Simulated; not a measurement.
# GeH₅NOSi: one molecule under many settings, part 2 of 2

Gaussian basis; the settings change from run to run.

**7. wB97/def2-TZVPD**

Set apart from the defaults: coordinates scaled by 1.12.

in.yaml reads:

```yaml
crystal:
  periodic: [false, false, false]
  atoms:
    - {symbol: N, position_ang: [-0.956599, 1.832779, 0.082749]}
    - {symbol: Si, position_ang: [0.350059, 0.559479, -0.414427]}
    - {symbol: O, position_ang: [1.271593, -0.278155, 0.918587]}
    - {symbol: Ge, position_ang: [0.308618, -1.962452, 0.002048]}
    - {symbol: H, position_ang: [-1.669445, 1.690280, 0.943360]}
    - {symbol: H, position_ang: [-1.246085, 2.683419, -0.596607]}
    - {symbol: H, position_ang: [1.165931, 1.205229, -1.707466]}
    - {symbol: H, position_ang: [1.535532, -3.081088, -0.473243]}
    - {symbol: H, position_ang: [-0.660597, -2.701570, 1.225957]}
basis:
  gaussian: {orbitals: def2-TZVPD}
hamiltonian: {xc: {name: wB97}}
```

The run is started by

```console
$ dft run in.yaml --threads 4 --pin off --events-out ev --progress --plain --max-ram 10444MiB
```

The log of the run (excerpt; [...] marks lines left out):

```text
Functional definition: wB97
  name "wB97"
  cite "Chai & Head-Gordon, J. Chem. Phys. 128, 084106 (2008) doi:10.1063/1.2834918"
  cite "Becke, J. Chem. Phys. 107, 8554 (1997) doi:10.1063/1.475007"
[...]
  # The coefficients of nought are those of the uniform gas.
[...]
      + integral(e_c_pw_opposite_spin*poly(b97_u_opposite, 1, cos1, cos2, cos3, cos4))
1266 factors; their error is unknown
540 factors; integrals over basis functions are off by at most 3.9e-5 eV
[...]
mean field -68017.86708638 eV, -2499.6105112582 hartree, gradient 4.8e-5 eV, S^2 0.000000; 0 other end points of the search recorded, 0 dependent functions left out
reference -68017.86707255 eV, -2499.6105107499 hartree; 33, 33 occupied and 186, 186 virtual orbitals, 1266 factors
Total energy: -68017.86707255 eV, -2499.6105107499 hartree
```

Wall time 6 s (4 threads of Intel Xeon Platinum 8175M at 2.50GHz, shared host); peak memory 0.52 GiB.

**8. BHLYP/def2-mTZVP**

Options: atoms shaken by 0.15 Å, a grid of angular degree 47, D4 dispersion.

in.yaml reads:

```yaml
crystal:
  periodic: [false, false, false]
  atoms:
    - {symbol: N, position_ang: [-1.072638, 1.400094, -0.020092]}
    - {symbol: Si, position_ang: [-0.026209, 0.574569, -0.475792]}
    - {symbol: O, position_ang: [0.943738, -0.292489, 0.744357]}
    - {symbol: Ge, position_ang: [0.165747, -1.792535, -0.060698]}
    - {symbol: H, position_ang: [-1.576431, 1.405521, 0.959100]}
    - {symbol: H, position_ang: [-1.162366, 2.117594, -0.514916]}
    - {symbol: H, position_ang: [1.103705, 1.192157, -1.233945]}
    - {symbol: H, position_ang: [1.499801, -2.702158, -0.414522]}
    - {symbol: H, position_ang: [-0.641412, -2.246382, 0.983170]}
basis:
  gaussian: {orbitals: def2-mTZVP, final_grid: {core_spheres: 20, valence_spheres: 16, degree: 47}}
hamiltonian: {xc: {name: BHLYP}, dispersion: d4}
output: {forces: true}
```

Launched as before.

The log of the run (excerpt; [...] marks lines left out):

```text
Functional definition: BHLYP
  name "BHLYP"
  cite "Becke, J. Chem. Phys. 98, 1372 (1993) doi:10.1063/1.464304"
  cite "Becke, Phys. Rev. A 38, 3098 (1988) doi:10.1103/PhysRevA.38.3098"
  cite "Lee, Yang & Parr, Phys. Rev. B 37, 785 (1988) doi:10.1103/PhysRevB.37.785"
[...]
1067 factors; integrals over basis functions are off by at most 9.7e-4 eV
[...]
mean field -68010.03089684 eV, -2499.3225366041 hartree, gradient 2.9e-5 eV, S^2 0.000000; 0 other end points of the search recorded, 0 dependent functions left out
[...]
reference -68010.03107514 eV, -2499.3225431565 hartree; 33, 33 occupied and 83, 83 virtual orbitals, 1067 factors
Total energy: -68010.29413463 eV, -2499.3322104147 hartree
Atom 0 at    -1.072638     1.400094    -0.020092 Å, force   -13.444817     3.735687    13.022953 eV/Å
Atom 1 at    -0.026209     0.574569    -0.475792 Å, force    17.094296   -14.164882    -2.765274 eV/Å
Atom 2 at     0.943738    -0.292489     0.744357 Å, force    -2.105004     1.351008    -1.740429 eV/Å
Atom 3 at     0.165747    -1.792535    -0.060698 Å, force     3.567953     1.837782    -2.668104 eV/Å
Atom 4 at    -1.576431     1.405521     0.959100 Å, force     1.437226     0.078361    -3.356058 eV/Å
Atom 5 at    -1.162366     2.117594    -0.514916 Å, force    -2.021585     8.141164    -4.443522 eV/Å
Atom 6 at     1.103705     1.192157    -1.233945 Å, force    -1.015687     0.137587    -0.547678 eV/Å
Atom 7 at     1.499801    -2.702158    -0.414522 Å, force    -1.558056     0.523551     0.225502 eV/Å
Atom 8 at    -0.641412    -2.246382     0.983170 Å, force    -1.954325    -1.640258     2.272609 eV/Å
Dipole moment:    -0.784995     0.597802    -0.213551 e Å
```

Wall time 3.1 s (4 threads of Intel Xeon Platinum 8175M at 2.50GHz, shared host).

Largest force 22.372 eV/Å, dipole 4.85 D.

**9. PBE-QIDH/def2-TZVPD**

Set apart from the defaults: finite nuclei, high accuracy, the search for lower states set to light.

in.yaml reads:

```yaml
crystal:
  periodic: [false, false, false]
  atoms:
    - {symbol: N, position_ang: [-0.854106, 1.636410, 0.073883]}
    - {symbol: Si, position_ang: [0.312553, 0.499535, -0.370024]}
    - {symbol: O, position_ang: [1.135351, -0.248352, 0.820167]}
    - {symbol: Ge, position_ang: [0.275552, -1.752190, 0.001829]}
    - {symbol: H, position_ang: [-1.490576, 1.509179, 0.842286]}
    - {symbol: H, position_ang: [-1.112576, 2.395910, -0.532685]}
    - {symbol: H, position_ang: [1.041010, 1.076097, -1.524523]}
    - {symbol: H, position_ang: [1.371011, -2.750972, -0.422538]}
    - {symbol: H, position_ang: [-0.589818, -2.412116, 1.094604]}
basis:
  gaussian: {orbitals: def2-TZVPD, nuclear_model: gaussian}
hamiltonian: {xc: {name: PBE-QIDH}}
accuracy: high
scf: {lower_state_search: light}
output: {forces: true}
```

Same command.

The log of the run (excerpt; [...] marks lines left out):

```text
Functional definition: PBE-QIDH
  name "PBE-QIDH"
  cite "Brémond, Sancho-García, Pérez-Jiménez & Adamo, J. Chem. Phys. 141, 031101 (2014) doi:10.1063/1.4890314"
  cite "Perdew, Burke & Ernzerhof, Phys. Rev. Lett. 77, 3865 (1996) doi:10.1103/PhysRevLett.77.3865"
[...]
3616 factors; integrals over basis functions are off by at most 4.2e-9 eV
[...]
mean field -67982.71811902 eV, -2498.3188105327 hartree, gradient 1.4e-8 eV, S^2 0.000000; 0 other end points of the search recorded, 0 dependent functions left out
16 core orbitals not correlated: weight in the atoms' cores, before any rotation towards them, 1.000 or more for the frozen orbitals, at most 0.000 for the correlated occupied ones
reference -67982.71812058 eV, -2498.3188105899 hartree; 17, 17 occupied and 186, 186 virtual orbitals, 3616 factors
second order -25.15691384 eV of doubles, -0.00000000 eV of singles
[...]
Total energy: -67991.10375852 eV, -2498.6269771004 hartree
Atom 0 at    -0.854106     1.636410     0.073883 Å, force    -0.009824    -0.038256    -0.016569 eV/Å
Atom 1 at     0.312553     0.499535    -0.370024 Å, force     0.020386     0.024534    -0.000805 eV/Å
Atom 2 at     1.135351    -0.248352     0.820167 Å, force    -0.119542    -0.074186    -0.140597 eV/Å
Atom 3 at     0.275552    -1.752190     0.001829 Å, force     0.128228     0.022150     0.180758 eV/Å
Atom 4 at    -1.490576     1.509179     0.842286 Å, force     0.083160     0.025443    -0.116519 eV/Å
Atom 5 at    -1.112576     2.395910    -0.532685 Å, force     0.030324    -0.099804     0.092126 eV/Å
Atom 6 at     1.041010     1.076097    -1.524523 Å, force    -0.078302    -0.062333     0.117517 eV/Å
Atom 7 at     1.371011    -2.750972    -0.422538 Å, force    -0.143819     0.123420     0.030514 eV/Å
Atom 8 at    -0.589818    -2.412116     1.094604 Å, force     0.089389     0.079032    -0.146426 eV/Å
Dipole moment:    -0.464906     0.214654    -0.254837 e Å
```

It took 43 s on 4 threads of Intel Xeon Platinum 8175M at 2.50GHz, shared host; peak memory 1.5 GiB.

Largest force 0.223 eV/Å, dipole 2.75 D.

**10. RPBE/STO-3G**

Set apart from the defaults: coordinates scaled by 1.25.

in.yaml reads:

```yaml
crystal:
  periodic: [false, false, false]
  atoms:
    - {symbol: N, position_ang: [-1.067633, 2.045512, 0.092354]}
    - {symbol: Si, position_ang: [0.390691, 0.624419, -0.462530]}
    - {symbol: O, position_ang: [1.419188, -0.310440, 1.025208]}
    - {symbol: Ge, position_ang: [0.344440, -2.190237, 0.002286]}
    - {symbol: H, position_ang: [-1.863220, 1.886473, 1.052857]}
    - {symbol: H, position_ang: [-1.390720, 2.994887, -0.665856]}
    - {symbol: H, position_ang: [1.301262, 1.345121, -1.905654]}
    - {symbol: H, position_ang: [1.713764, -3.438715, -0.528173]}
    - {symbol: H, position_ang: [-0.737273, -3.015145, 1.368255]}
basis:
  gaussian: {orbitals: STO-3G}
hamiltonian: {xc: {name: RPBE}}
output: {forces: true}
```

The command is unchanged.

The log of the run (excerpt; [...] marks lines left out):

```text
Functional definition: RPBE
  name "RPBE"
  cite "Hammer, Hansen & Nørskov, Phys. Rev. B 59, 7413 (1999) doi:10.1103/PhysRevB.59.7413"
  cite "Perdew, Burke & Ernzerhof, Phys. Rev. Lett. 77, 3865 (1996) doi:10.1103/PhysRevLett.77.3865"
[...]
476 factors; integrals over basis functions are off by at most 3.3e-5 eV
[...]
mean field -67209.97222332 eV, -2469.9209226517 hartree, gradient 1.2e-5 eV, S^2 0.000000; 2 other end points of the search recorded, 0 dependent functions left out
[...]
reference -67209.97224912 eV, -2469.9209235999 hartree; 33, 33 occupied and 9, 9 virtual orbitals, 476 factors
Total energy: -67209.97224912 eV, -2469.9209235999 hartree
Atom 0 at    -1.067633     2.045512     0.092354 Å, force     0.094577     0.464977     0.189806 eV/Å
Atom 1 at     0.390691     0.624419    -0.462530 Å, force     0.394002    -0.418450     1.305367 eV/Å
Atom 2 at     1.419188    -0.310440     1.025208 Å, force    -3.189564    -0.210104    -3.898123 eV/Å
Atom 3 at     0.344440    -2.190237     0.002286 Å, force     1.271338     0.631619     1.641025 eV/Å
Atom 4 at    -1.863220     1.886473     1.052857 Å, force     2.761703     0.577021    -4.100981 eV/Å
Atom 5 at    -1.390720     2.994887    -0.665856 Å, force     0.732867    -3.922397     2.870698 eV/Å
Atom 6 at     1.301262     1.345121    -1.905654 Å, force    -1.917254    -1.311091     3.124154 eV/Å
Atom 7 at     1.713764    -3.438715    -0.528173 Å, force    -2.619698     2.521604     1.431955 eV/Å
Atom 8 at    -0.737273    -3.015145     1.368255 Å, force     2.472029     1.666820    -2.563901 eV/Å
Dipole moment:    -0.280028     0.446141    -0.191075 e Å
```

Wall time 1.3 s (4 threads of Intel Xeon Platinum 8175M at 2.50GHz, shared host).

Largest force 5.041 eV/Å, dipole 2.69 D.

**11. All runs side by side**

```
              level  charge  multiplicity               geometry  functions  energy (eV)   time
   wB97M-V/def2-SVP       0             3                relaxed        103   -67994.029  8.5 s
  wPBEh/def2-mTZVPP       0             1                 shaken        136   -68003.089  3.2 s
     HF/def2-mTZVPP       0             3                 shaken        136   -67927.367   16 s
 revPBE0/def2-TZVPP       0             1                relaxed        222   -68010.265  2.5 s
      PBEsol/6-31G*       0             3  relaxed, point charge         94   -67919.440   21 s
    wB97/def2-TZVPD       0             1                 scaled        219   -68017.867    6 s
   BHLYP/def2-mTZVP       0             1                 shaken        116   -68010.294  3.1 s
PBE-QIDH/def2-TZVPD       0             1                relaxed        219   -67991.104   43 s
        RPBE/STO-3G       0             1                 scaled         42   -67209.972  1.3 s
```

**12. What came out**

This closing draws on all 2 parts.

| quantity | value |
| --- | --- |
| runs | 9 |
| quickest | RPBE/STO-3G, 1.3 s |
| slowest | PBE-QIDH/def2-TZVPD, 43 s |
| spread of total energies, same state and geometry | 19.2 eV |

What this shows: Run time spans a factor of 33, from RPBE/STO-3G to PBE-QIDH/def2-TZVPD. The jobs differ in tasks and options as well as level. The totals spread over 19 eV; they can't be compared across methods or bases. At the PBE0-D4/def2-TZVP geometry and in the same state, the sound runs without point charges leave forces up to 0.22 eV/Å (PBE-QIDH/def2-TZVPD), against 22.4 eV/Å where the atoms were moved.
